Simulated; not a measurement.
# InSbSeS2: a trial structure relaxed

Aim: relax a trial structure of InSbSeS2 and see where it ends.

Method: DFT PBE, scalar-relativistic, plane waves, PAW.

## (1) The structure to begin with

Symmetry: P4/mmm, No. 123, tetragonal system. Conventional cell: a = 4.830 Å, b = 4.830 Å, c = 4.840 Å, α = 90.00°, β = 90.00°, γ = 90.00°. Around In (site symmetry 4/mmm) lie 4 S at 2.41 Å and 2 Se at 2.42 Å. Around Sb (site symmetry 4/mmm) lie 4 Se at 3.42 Å and 8 S at 3.42 Å. Se (site symmetry 4/mmm) is surrounded by 2 In at 2.42 Å and 4 Sb at 3.42 Å. S (site symmetry mmm) is surrounded by 2 In at 2.41 Å and 4 Sb at 3.42 Å.

Structure file:

```
CELL_PARAMETERS angstrom
4.82967 0.00000 0.00000
0.00000 4.82967 0.00000
0.00000 0.00000 4.84021
ATOMIC_POSITIONS crystal
In 0.50000 0.50000 0.50000
Sb 0.00000 0.00000 0.00000
Se 0.50000 0.50000 0.00000
S 0.50000 0.00000 0.50000
S 0.00000 0.50000 0.50000
```

Recipe of the guess: species swapped into a database cell of BaTaNO2 (P4/mmm, No. 123), with Sb on the Ba sites, In on the Ta sites, Se on the N sites and S on the O sites. Its size is a rough estimate.

## (2) A first look at the guess

Contents of input.yaml:

```yaml
crystal:
  lattice:
    - [4.82967225, 0.0, 0.0]
    - [0.0, 4.82967225, 0.0]
    - [0.0, 0.0, 4.8402097]
  atoms:
    - { symbol: In, position: [0.5, 0.5, 0.5] }
    - { symbol: Sb, position: [0.0, 0.0, 0.0] }
    - { symbol: Se, position: [0.5, 0.5, 0.0] }
    - { symbol: S, position: [0.5, 0.0, 0.5] }
    - { symbol: S, position: [0.0, 0.5, 0.5] }
basis:
  ecutwfc: 420
kpoints:
  mp_grid: { grid: [4, 4, 4] }
hamiltonian:
  xc: pbe
scf:
  occupations: { method: gaussian, width: 0.1 }
  lower_state_search: "off"
output:
  forces: true
  stress: true
  eigenvalues: true
```

On the command line:

```console
dft run input.yaml --threads 1 --pin off --max-ram 2560MiB --backend cpu --events-out ev --progress --plain --runs-dir out
```

Standard output (excerpt; [...] marks lines left out):

```text
[...]
SCF converged after 8 iterations
Free energy (F): -19353.324622 eV
[...]
E sigma→0 (E₀):  -19353.320288 eV
Entropy (-TS):   -0.008667 eV (-1.733 meV/atom)
Fermi energy:    8.827316 eV
[...]
--- Forces (eV/Å), atoms counted from 1 ---
  atom   1  In     0.00000000     0.00000000     0.00000000
  atom   2  Sb    -0.00000000    -0.00000000     0.00000000
  atom   3  Se     0.00000000     0.00000000     0.00000000
  atom   4  S      0.00000000     0.00000000     0.00000000
  atom   5  S      0.00000000    -0.00000000     0.00000000
[...]
--- Stress (GPa, compression-positive) ---
        7.305876       0.000000       0.000000
        0.000000       7.305876       0.000000
        0.000000       0.000000      15.361969
  P = ⅓ Tr σ = 9.9912 GPa (99.912 kbar)
--- Band table (eV; the first three rows and the last of 18) ---
[...]
```

It took 4.6 s on 1 thread of Arm Neoverse V2, shared host; peak memory 0.41 GiB.

Read-out: pressure 10.0 GPa, largest force 0.00 eV/Å, gap on this mesh none (metal). A guess like this is first relaxed loosely on the coarse mesh.

## (3) A loose first relaxation

Edit input.yaml of step 2 so:

```diff
@@ -24 +24,6 @@
   eigenvalues: true
+relax:
+  adjacent_minimum: "off"
+  f_tol: 0.04
+  max_steps: 70
+  cell: { stress_tol: 0.4 }
```

On the command line:

```console
dft run input.yaml --threads 1 --pin off --max-ram 2560MiB --backend cpu --events-out ev --progress --plain --runs-dir out
```

Standard output:

```text
Warning: RAYON_NUM_THREADS=1 ignored (pool sized by the plan → 1); use --threads N
Engine: dft, aarch64-unknown-linux-gnu
Pseudopotentials: kind: paw
Pseudopotential: In, paw, valence charge 13, recommended cutoff 420 eV (normal), In.paw
Pseudopotential: Sb, paw, valence charge 15, recommended cutoff 420 eV (normal), Sb.paw
Pseudopotential: Se, paw, valence charge 16, recommended cutoff 420 eV (normal), Se.paw
Pseudopotential: S, paw, valence charge 6, recommended cutoff 420 eV (normal), S.paw
Functional definition: PBE
  parameter kappa = 0.804
  parameter beta = 0.06672455060314922
  exchange = pbe_x(kappa = kappa, mu = beta*pi^2/3)
  correlation = pbe_c(beta = beta)
Crystal: 5 atoms, lattice volume = 112.901 Å³
Basis set: ecut = 420 eV, 2205 PW (Γ), exchange–correlation on 72×72×72 points (8 copies of the dense FFT grid, shifted against one another)
Bands: 34, of which v1, the nominal top of the filled ones, is band 28 counted from 1 (27 counted from 0)
Symmetry: 16 space group operations
Space group: P4/mmm (ITA 123), of the structure as read, at distance tolerance 4.8e-5 Å
k-points: 18 of 64
Non-local potential: In, projectors of the file, l = 0: 2, l = 1: 2, l = 2: 2, l = 3: 2
Non-local potential: Sb, projectors of the file, l = 0: 2, l = 1: 2, l = 2: 2, l = 3: 2
Non-local potential: Se, projectors of the file, l = 0: 2, l = 1: 2, l = 2: 3, l = 3: 1
Non-local potential: S, projectors of the file, l = 0: 2, l = 1: 2, l = 2: 2
PAW form: soft (Blöchl's): semilocal exchange-correlation on the pseudo side does not see the compensation charge
PAW one-centre angular grid: In, 590 points (default); XC on 64 Gauss nodes
PAW one-centre angular grid: Sb, 590 points (default); XC on 64 Gauss nodes
PAW one-centre angular grid: Se, 590 points (default); XC on 64 Gauss nodes
PAW one-centre angular grid: S, 110 points (default); XC on 64 Gauss nodes
Initial density: superposition of atomic densities (neutral atoms: chi_scale 0, normalization atom), corrected by the library's trained network
Initial wavefunctions: pseudopotential atomic-orbital guess
Functional: x = pbe(κ = 0.804, μ = 0.2195149727645171), c = pbe(β = 0.06672455060314922)
SCF iter   1: F=—  HF=-19353.328216 eV  |F-HF|=—  |Δ(HF+E_count)|=         —  Δρ=2.79e-3  dr2=1.79e-2  ethr=1.77e-3  ⟨swp⟩=7.7  Hψ=2847  notcnv=0
preconditioner: auto → Kerker (q_TF=auto, 2.427 Å⁻¹)  [metal: Δε(μ)=0.026 eV  Ē_g=11.261 eV  σ=0.100 eV  W_gap=0.14  n_scr=26 (ndim 8)  ℏωp=21.0 eV  f_vac=0.000  D(μ)=2.01/eV (n_scr^D=6)]
SCF iter   2: F=—  HF=-19353.325562 eV  |F-HF|=—  |Δ(HF+E_count)|=   2.65e-3  Δρ=1.61e-3  dr2=6.86e-3  ethr=3.19e-5  ⟨swp⟩=1.0  Hψ=756  notcnv=0
SCF iter   3: F=—  HF=-19353.324513 eV  |F-HF|=—  |Δ(HF+E_count)|=   1.05e-3  Δρ=3.73e-4  dr2=3.18e-4  ethr=1.22e-5  ⟨swp⟩=2.4  Hψ=862  notcnv=0
SCF iter   4: F=—  HF=-19353.324470 eV  |F-HF|=—  |Δ(HF+E_count)|=   4.34e-5  Δρ=1.40e-4  dr2=5.27e-5  ethr=5.68e-7  ⟨swp⟩=2.3  Hψ=984  notcnv=0
SCF iter   5: F=—  HF=-19353.324621 eV  |F-HF|=—  |Δ(HF+E_count)|=   1.51e-4  Δρ=5.76e-5  dr2=7.14e-6  ethr=9.41e-8  ⟨swp⟩=2.3  Hψ=1044  notcnv=0
SCF iter   6: F=—  HF=-19353.324622 eV  |F-HF|=—  |Δ(HF+E_count)|=   5.69e-7  Δρ=2.48e-5  dr2=1.02e-6  ethr=1.28e-8  ⟨swp⟩=2.0  Hψ=1091  notcnv=0
SCF iter   7: F=—  HF=-19353.324622 eV  |F-HF|=—  |Δ(HF+E_count)|=   5.02e-8  Δρ=8.43e-6  dr2=1.67e-7  ethr=1.82e-9  ⟨swp⟩=2.0  Hψ=1088  notcnv=0
SCF iter   8: F=-19353.324622 eV  HF=-19353.324622 eV  |F-HF|=3.55e-9  |Δ(HF+E_count)|=   3.10e-8  Δρ=2.57e-6  dr2=1.48e-8  ethr=1.79e-10  ⟨swp⟩=8.3  Hψ=2726  notcnv=0
SCF 1 converged in 8 iterations: F = -19353.324622 eV  dr2 = 1.48e-8
relax step   1: F+E_penalty+E_count = -19353.32462169 eV  Δ(F+E_penalty+E_count) = +0.000e0 eV  max|allowed force component| = 3.116e-29 eV/Å  Δτ_max = 0.0000 Å  P = +9.991 GPa  Ω = 112.901 Å³  (8 SCF iters, dr2 threshold 1.00e-7 eV, accepted)
Crystal: 5 atoms, lattice volume = 123.507 Å³
Basis set: ecut = 420 eV, 2397 PW (Γ), exchange–correlation on 72×72×72 points (8 copies of the dense FFT grid, shifted against one another)
Initial density: handed on by an earlier stage of this run
Initial wavefunctions: those handed on with the density
iter 1 solved again at ethr=6.31e-5 eV; its pass at ethr=3.10e-3 eV (dr2=3.53e-2 eV) is discarded
SCF iter   1: F=—  HF=-19353.791248 eV  |F-HF|=—  |Δ(HF+E_count)|=         —  Δρ=3.55e-3  dr2=3.59e-2  ethr=6.31e-5  ⟨swp⟩=1.4  Hψ=3664  notcnv=0
preconditioner: auto → Kerker (q_TF=auto, 2.391 Å⁻¹)  [metal: Δε(μ)=0.045 eV  Ē_g=10.818 eV  σ=0.100 eV  W_gap=0.25  n_scr=26 (ndim 8)  ℏωp=20.0 eV  f_vac=0.001  D(μ)=1.55/eV (n_scr^D=6)]
SCF iter   2: F=—  HF=-19353.787146 eV  |F-HF|=—  |Δ(HF+E_count)|=   4.10e-3  Δρ=2.17e-3  dr2=1.52e-2  ethr=6.31e-5  ⟨swp⟩=1.0  Hψ=612  notcnv=0
SCF iter   3: F=—  HF=-19353.784689 eV  |F-HF|=—  |Δ(HF+E_count)|=   2.46e-3  Δρ=4.16e-4  dr2=8.09e-4  ethr=2.71e-5  ⟨swp⟩=2.2  Hψ=802  notcnv=0
SCF iter   4: F=—  HF=-19353.784511 eV  |F-HF|=—  |Δ(HF+E_count)|=   1.78e-4  Δρ=2.28e-4  dr2=1.82e-4  ethr=1.45e-6  ⟨swp⟩=2.0  Hψ=1070  notcnv=0
SCF iter   5: F=—  HF=-19353.784715 eV  |F-HF|=—  |Δ(HF+E_count)|=   2.04e-4  Δρ=9.83e-5  dr2=2.34e-5  ethr=3.25e-7  ⟨swp⟩=2.0  Hψ=1095  notcnv=0
SCF iter   6: F=—  HF=-19353.784717 eV  |F-HF|=—  |Δ(HF+E_count)|=   1.49e-6  Δρ=3.41e-5  dr2=2.62e-6  ethr=4.18e-8  ⟨swp⟩=2.0  Hψ=787  notcnv=0
SCF iter   7: F=-19353.784717 eV  HF=-19353.784717 eV  |F-HF|=8.89e-9  |Δ(HF+E_count)|=   7.70e-7  Δρ=7.97e-6  dr2=1.25e-7  ethr=8.93e-10  ⟨swp⟩=7.1  Hψ=2774  notcnv=0
SCF 2 converged in 7 iterations: F = -19353.784717 eV  dr2 = 1.25e-7
relax step   2: F+E_penalty+E_count = -19353.78471732 eV  Δ(F+E_penalty+E_count) = -4.601e-1 eV  max|allowed force component| = 2.045e-28 eV/Å  Δτ_max = 0.0000 Å  P = +2.464 GPa  Ω = 123.507 Å³  energy of the carried Pulay correction = -2.454e-3 eV  (7 SCF iters, dr2 threshold 5.00e-7 eV, accepted)
Crystal: 5 atoms, lattice volume = 127.389 Å³
Basis set: ecut = 420 eV, 2485 PW (Γ), exchange–correlation on 72×72×72 points (8 copies of the dense FFT grid, shifted against one another)
iter 1 solved again at ethr=8.46e-6 eV; its pass at ethr=3.10e-3 eV (dr2=4.74e-3 eV) is discarded
SCF iter   1: F=—  HF=-19353.837658 eV  |F-HF|=—  |Δ(HF+E_count)|=         —  Δρ=1.28e-3  dr2=4.52e-3  ethr=8.46e-6  ⟨swp⟩=2.0  Hψ=3616  notcnv=0
preconditioner: auto → Resta (q_TF=auto, 2.379 Å⁻¹)  ε∞=4.4  [insulator: Δε(μ)=0.251 eV  Ē_g=10.714 eV  σ=0.100 eV  W_gap=0.64  n_scr=26 (ndim 8)  ℏωp=19.7 eV  f_vac=0.001  D(μ)=1.90/eV (n_scr^D=6)  ε∞_Penn≈4.4]
SCF iter   2: F=—  HF=-19353.837048 eV  |F-HF|=—  |Δ(HF+E_count)|=   6.10e-4  Δρ=6.71e-4  dr2=1.32e-3  ethr=8.07e-6  ⟨swp⟩=1.0  Hψ=612  notcnv=0
SCF iter   3: F=—  HF=-19353.836865 eV  |F-HF|=—  |Δ(HF+E_count)|=   1.82e-4  Δρ=8.79e-5  dr2=1.48e-5  ethr=2.36e-6  ⟨swp⟩=2.2  Hψ=762  notcnv=0
SCF iter   4: F=—  HF=-19353.837089 eV  |F-HF|=—  |Δ(HF+E_count)|=   2.24e-4  Δρ=4.51e-5  dr2=2.07e-6  ethr=2.64e-8  ⟨swp⟩=2.0  Hψ=1112  notcnv=0
iter 5 did not close the SCF: its close was put off for the readings that it lacked (scf_convergence_deferred on its scf_iter line)
SCF iter   5: F=-19353.837092 eV  HF=-19353.837091 eV  |F-HF|=5.64e-7  |Δ(HF+E_count)|=   1.67e-6  Δρ=1.78e-5  dr2=4.25e-7  ethr=3.69e-9  ⟨swp⟩=2.0  Hψ=1105  notcnv=0
SCF iter   6: F=-19353.837092 eV  HF=-19353.837092 eV  |F-HF|=3.06e-8  |Δ(HF+E_count)|=   6.21e-7  Δρ=3.78e-6  dr2=2.81e-8  ethr=7.59e-10  ⟨swp⟩=3.9  Hψ=2466  notcnv=0
SCF 3 converged in 6 iterations: F = -19353.837092 eV  dr2 = 2.81e-8
relax step   3: F+E_penalty+E_count = -19353.83709161 eV  Δ(F+E_penalty+E_count) = -5.237e-2 eV  max|allowed force component| = 8.109e-29 eV/Å  Δτ_max = 0.0000 Å  P = +0.553 GPa  Ω = 127.389 Å³  energy of the carried Pulay correction = -3.297e-3 eV  (6 SCF iters, dr2 threshold 5.00e-7 eV, accepted)
Crystal: 5 atoms, lattice volume = 128.652 Å³
Basis set: ecut = 420 eV, 2493 PW (Γ), exchange–correlation on 72×72×72 points (8 copies of the dense FFT grid, shifted against one another)
iter 1 solved again at ethr=1.15e-6 eV; its pass at ethr=3.10e-3 eV (dr2=6.44e-4 eV) is discarded
SCF iter   1: F=—  HF=-19353.844112 eV  |F-HF|=—  |Δ(HF+E_count)|=         —  Δρ=7.45e-4  dr2=6.22e-4  ethr=1.15e-6  ⟨swp⟩=3.0  Hψ=3711  notcnv=0
preconditioner: auto → Resta (q_TF=auto, 2.375 Å⁻¹)  ε∞=4.4  [insulator: Δε(μ)=0.234 eV  Ē_g=10.682 eV  σ=0.100 eV  W_gap=0.60  n_scr=26 (ndim 8)  ℏωp=19.6 eV  f_vac=0.002  D(μ)=1.97/eV (n_scr^D=6)  ε∞_Penn≈4.4]
SCF iter   2: F=—  HF=-19353.844054 eV  |F-HF|=—  |Δ(HF+E_count)|=   5.80e-5  Δρ=3.87e-4  dr2=1.78e-4  ethr=1.11e-6  ⟨swp⟩=1.0  Hψ=612  notcnv=0
SCF iter   3: F=—  HF=-19353.844253 eV  |F-HF|=—  |Δ(HF+E_count)|=   1.99e-4  Δρ=4.97e-5  dr2=4.17e-6  ethr=3.17e-7  ⟨swp⟩=2.1  Hψ=1057  notcnv=0
SCF iter   4: F=—  HF=-19353.844252 eV  |F-HF|=—  |Δ(HF+E_count)|=   8.13e-7  Δρ=2.53e-5  dr2=7.73e-7  ethr=7.44e-9  ⟨swp⟩=2.0  Hψ=1111  notcnv=0
iter 5 did not close the SCF: its close was put off for the readings that it lacked (scf_convergence_deferred on its scf_iter line)
SCF iter   5: F=-19353.844253 eV  HF=-19353.844253 eV  |F-HF|=4.52e-8  |Δ(HF+E_count)|=   6.74e-7  Δρ=6.34e-6  dr2=6.65e-8  ethr=1.38e-9  ⟨swp⟩=2.0  Hψ=827  notcnv=0
SCF iter   6: F=-19353.844253 eV  HF=-19353.844253 eV  |F-HF|=3.24e-9  |Δ(HF+E_count)|=   5.72e-8  Δρ=1.54e-6  dr2=5.47e-9  ethr=1.19e-10  ⟨swp⟩=2.9  Hψ=2238  notcnv=0
SCF 4 converged in 6 iterations: F = -19353.844253 eV  dr2 = 5.47e-9
relax step   4: F+E_penalty+E_count = -19353.84425273 eV  Δ(F+E_penalty+E_count) = -7.161e-3 eV  max|allowed force component| = 1.552e-28 eV/Å  Δτ_max = 0.0000 Å  P = +0.067 GPa  Ω = 128.652 Å³  energy of the carried Pulay correction = -3.561e-3 eV  (6 SCF iters, dr2 threshold 5.00e-7 eV, accepted)
Initial wavefunctions: pseudopotential atomic-orbital guess (no wavefunctions were taken with the density)
iter 1 solved again at ethr=1.06e-7 eV; its pass at ethr=3.10e-3 eV (dr2=5.92e-5 eV) is discarded
SCF iter   1: F=—  HF=-19353.841984 eV  |F-HF|=—  |Δ(HF+E_count)|=         —  Δρ=6.37e-4  dr2=1.45e-5  ethr=1.06e-7  ⟨swp⟩=3.1  Hψ=4278  notcnv=0
preconditioner: auto → Resta (q_TF=auto, 2.375 Å⁻¹)  ε∞=4.4  [insulator: Δε(μ)=0.236 eV  Ē_g=10.687 eV  σ=0.100 eV  W_gap=0.62  n_scr=26 (ndim 8)  ℏωp=19.6 eV  f_vac=0.001  D(μ)=2.00/eV (n_scr^D=6)  ε∞_Penn≈4.4]
SCF iter   2: F=—  HF=-19353.846089 eV  |F-HF|=—  |Δ(HF+E_count)|=   4.10e-3  Δρ=3.21e-4  dr2=3.47e-6  ethr=2.59e-8  ⟨swp⟩=2.0  Hψ=917  notcnv=0
SCF iter   3: F=—  HF=-19353.847377 eV  |F-HF|=—  |Δ(HF+E_count)|=   1.29e-3  Δρ=2.96e-5  dr2=4.50e-8  ethr=6.19e-9  ⟨swp⟩=2.0  Hψ=819  notcnv=0
iter 4 did not close the SCF: its close was put off for the readings that it lacked (scf_convergence_deferred on its scf_iter line)
SCF iter   4: F=-19353.847387 eV  HF=-19353.847387 eV  |F-HF|=9.92e-9  |Δ(HF+E_count)|=   1.05e-5  Δρ=1.55e-6  dr2=2.29e-9  ethr=8.03e-11  ⟨swp⟩=2.1  Hψ=922  notcnv=0
iter 5 did not close the SCF: its close was put off for the readings that it lacked (scf_convergence_deferred on its scf_iter line)
SCF iter   5: F=-19353.847387 eV  HF=-19353.847387 eV  |F-HF|=1.02e-10  |Δ(HF+E_count)|=   1.04e-8  Δρ=3.00e-7  dr2=2.01e-10  ethr=4.08e-12  ⟨swp⟩=2.1  Hψ=831  notcnv=0
SCF iter   6: F=-19353.847387 eV  HF=-19353.847387 eV  |F-HF|=0.00e0  |Δ(HF+E_count)|=  1.60e-10  Δρ=1.39e-7  dr2=3.66e-11  ethr=1.00e-12  ⟨swp⟩=2.8  Hψ=2046  notcnv=0
SCF 5 converged in 6 iterations: F = -19353.847387 eV  dr2 = 3.66e-11
relax step   5: F+E_penalty+E_count = -19353.84738729 eV  Δ(F+E_penalty+E_count) = -3.135e-3 eV  max|allowed force component| = 1.218e-28 eV/Å  Δτ_max = 0.0000 Å  P = +0.066 GPa  Ω = 128.652 Å³  stress off target by 1.17e-1 GPa  SCF on the basis re-selected at this cell (its energy is not comparable with the rows above)  (6 SCF iters)
basis re-selected at this cell: Δ(F+E_penalty+E_count) = -3.135e-3 eV, ΔP = -0.002 GPa vs the last step (what re-selecting the basis moved, of the pressure what is left beyond the Pulay correction that the steps carried, after the strain that the cell walked since its last selection, with what the two solves' SCF thresholds leave and, on support functions, any second-order correction that the steps lacked; it is no measure of the basis error at this ecutwfc). This SCF's stress stands 1.17e-1 GPa from its target on what of the cell is left free (relax.cell.stress_tol is 4.00e-1 GPa) and its largest allowed force component is 1.22e-28 eV/Å (relax.f_tol is 4.00e-2 eV/Å): within both
SCF converged after 6 iterations
Free energy (F): -19353.847387 eV
Harris-Foulkes:  -19353.847387 eV  (|F-HF|=0.00e0)
Internal energy: -19353.837398 eV  (E = F + TS)
E sigma→0 (E₀):  -19353.842393 eV
Entropy (-TS):   -0.009990 eV (-1.998 meV/atom)
Fermi energy:    6.788733 eV
--- Per-component energies (eV) ---
  E_band       = -656.957013
  E_kinetic    = 776.014664
  E_local      = -5946.463549  (includes V_loc(G=0)·N_el)
  E_nonlocal   = 190.973376
  E_hartree    = 2686.878227
  E_xc         = -647.630632
  E_vxc        = -462.612810  (∫ρ·V_xc dr)
  E_paw        = -11842.444437  (= ΣΔE_a)
  E_vpaw       = -588.624824  (= ΣTr[D̂ρ^β])
  E_aug_tail   = -0.000564  (compensation charges beyond the density's cutoff)
  E_ewald      = -4571.164483
  E_smearing   = -0.009990  (= −TS)
  E_closure    = 0.000000  (closes the sum)
  Σ components = -19353.847387   (vs F -19353.847387, Δ=0.00e0)
--- Forces (eV/Å), atoms counted from 1 ---
  atom   1  In    -0.00000000    -0.00000000     0.00000000
  atom   2  Sb     0.00000000     0.00000000     0.00000000
  atom   3  Se    -0.00000000    -0.00000000     0.00000000
  atom   4  S      0.00000000    -0.00000000     0.00000000
  atom   5  S      0.00000000     0.00000000     0.00000000
  max |Σ_I F_I| component: 1.48e-28 eV/Å
--- Stress (GPa, compression-positive) ---
        0.117275      -0.000000       0.000000
       -0.000000       0.117275       0.000000
        0.000000       0.000000      -0.037527
  P = ⅓ Tr σ = 0.0657 GPa (0.657 kbar)
--- Band table (eV; the first three rows and the last of 18) ---
  k-point 0: bands = ["-40.2728", "-40.2670", "-40.2666", "-40.2662", "-40.2662", "-23.0564", "-23.0491", "-23.0491", "-23.0344", "-23.0303", "-7.8215", "-7.7511", "-7.1534", "-7.1534", "-7.1284", "-6.5233", "-3.9768", "-3.4166", "-1.5872", "2.2748", "2.3540", "2.3540", "5.3254", "5.3254", "5.7485", "5.9265", "6.0926", "6.0926", "6.2343", "8.5912", "8.8351", "8.8351", "11.7708", "12.3305"]
  k-point 1: bands = ["-40.2727", "-40.2670", "-40.2666", "-40.2662", "-40.2662", "-23.0563", "-23.0491", "-23.0491", "-23.0344", "-23.0303", "-7.8209", "-7.6845", "-7.1569", "-7.1569", "-7.1284", "-6.2929", "-4.5352", "-3.4102", "-1.6639", "2.5345", "2.5345", "2.8304", "4.8633", "4.9993", "4.9993", "5.7406", "6.1253", "6.1253", "7.6234", "8.2028", "8.5678", "8.5678", "12.5545", "13.1062"]
  k-point 2: bands = ["-40.2726", "-40.2670", "-40.2666", "-40.2662", "-40.2662", "-23.0562", "-23.0491", "-23.0491", "-23.0344", "-23.0303", "-7.8203", "-7.6221", "-7.1604", "-7.1604", "-7.1283", "-5.5904", "-5.5343", "-3.4038", "-1.7129", "2.7707", "2.7707", "3.1250", "4.5998", "4.5998", "5.2486", "5.5743", "6.2171", "6.2171", "6.4303", "8.3112", "8.3112", "10.2465", "12.7513", "13.6557"]
  k-point 17: bands = ["-40.2726", "-40.2670", "-40.2666", "-40.2662", "-40.2662", "-23.0560", "-23.0492", "-23.0492", "-23.0337", "-23.0306", "-7.4431", "-7.4143", "-7.1707", "-7.1707", "-7.1486", "-5.3220", "-4.9005", "-4.9005", "-1.7802", "-0.8014", "2.9654", "2.9654", "3.2715", "6.7115", "6.7674", "7.0354", "7.0354", "7.2518", "8.5954", "9.1014", "9.1014", "10.6982", "11.4090", "11.4090"]
--- Relaxed structure (4 steps of the walk, 4 accepted, 1 SCFs on fresh bases) ---
  F+E_penalty+E_count = -19353.84738729 eV   max|allowed force component| = 1.218e-28 eV/Å   (the final SCF, on the basis selected at the relaxed cell)
  cell:  # Å, volume = 128.6520 Å³
    - [4.946339562691227, -9.622656520886883e-35, 0.0]
    - [-9.622656520886883e-35, 4.946339562691227, 0.0]
    - [0.0, 0.0, 5.25834038140518]
  atoms:
    - { symbol: In, position: [0.5000000000000001, 0.5000000000000001, 0.5000000000000001] }
    - { symbol: Sb, position: [6.747941493892834e-35, -3.053085255777921e-36, 0.0] }
    - { symbol: Se, position: [0.5000000000000001, 0.5000000000000001, 0.0] }
    - { symbol: S, position: [0.5000000000000001, 6.8538648599096115e-37, 0.5000000000000001] }
    - { symbol: S, position: [-4.249396213143964e-35, 0.5000000000000001, 0.5000000000000001] }
```

Run time: 24 s. Hardware: 1 thread of Arm Neoverse V2, shared host; peak memory 0.44 GiB.

The steps of the relaxation:

```csv
step,energy from step 1 (eV/cell),largest force component (eV/Å),pressure (GPa),volume (Å³)
1,0.0000,0.0000,9.99,112.90
2,-0.4601,0.0000,2.46,123.51
3,-0.5125,0.0000,0.55,127.39
4,-0.5196,0.0000,0.07,128.65
5,-0.5228,0.0000,0.07,128.65
```

Step 1 is the start. Step 5 repeats the geometry before it on a plane-wave basis chosen anew for that cell, so its energy need not be comparable with the rows above.

|  | before | after | change |
| --- | --- | --- | --- |
| a (Å) | 4.830 | 4.946 | +2.4 % |
| b (Å) | 4.830 | 4.946 | +2.4 % |
| c (Å) | 4.840 | 5.258 | +8.6 % |
| volume (Å³/atom) | 22.58 | 25.73 | +14.0 % |
| shortest distance (Å) | 2.415 | 2.473 | +2.4 % |
| space group (0.01 Å) | P4/mmm | P4/mmm | same |

Forces and stress were held to the start's 16 operations: a distortion of lower symmetry was not tested.

[end of part 1 of 2]
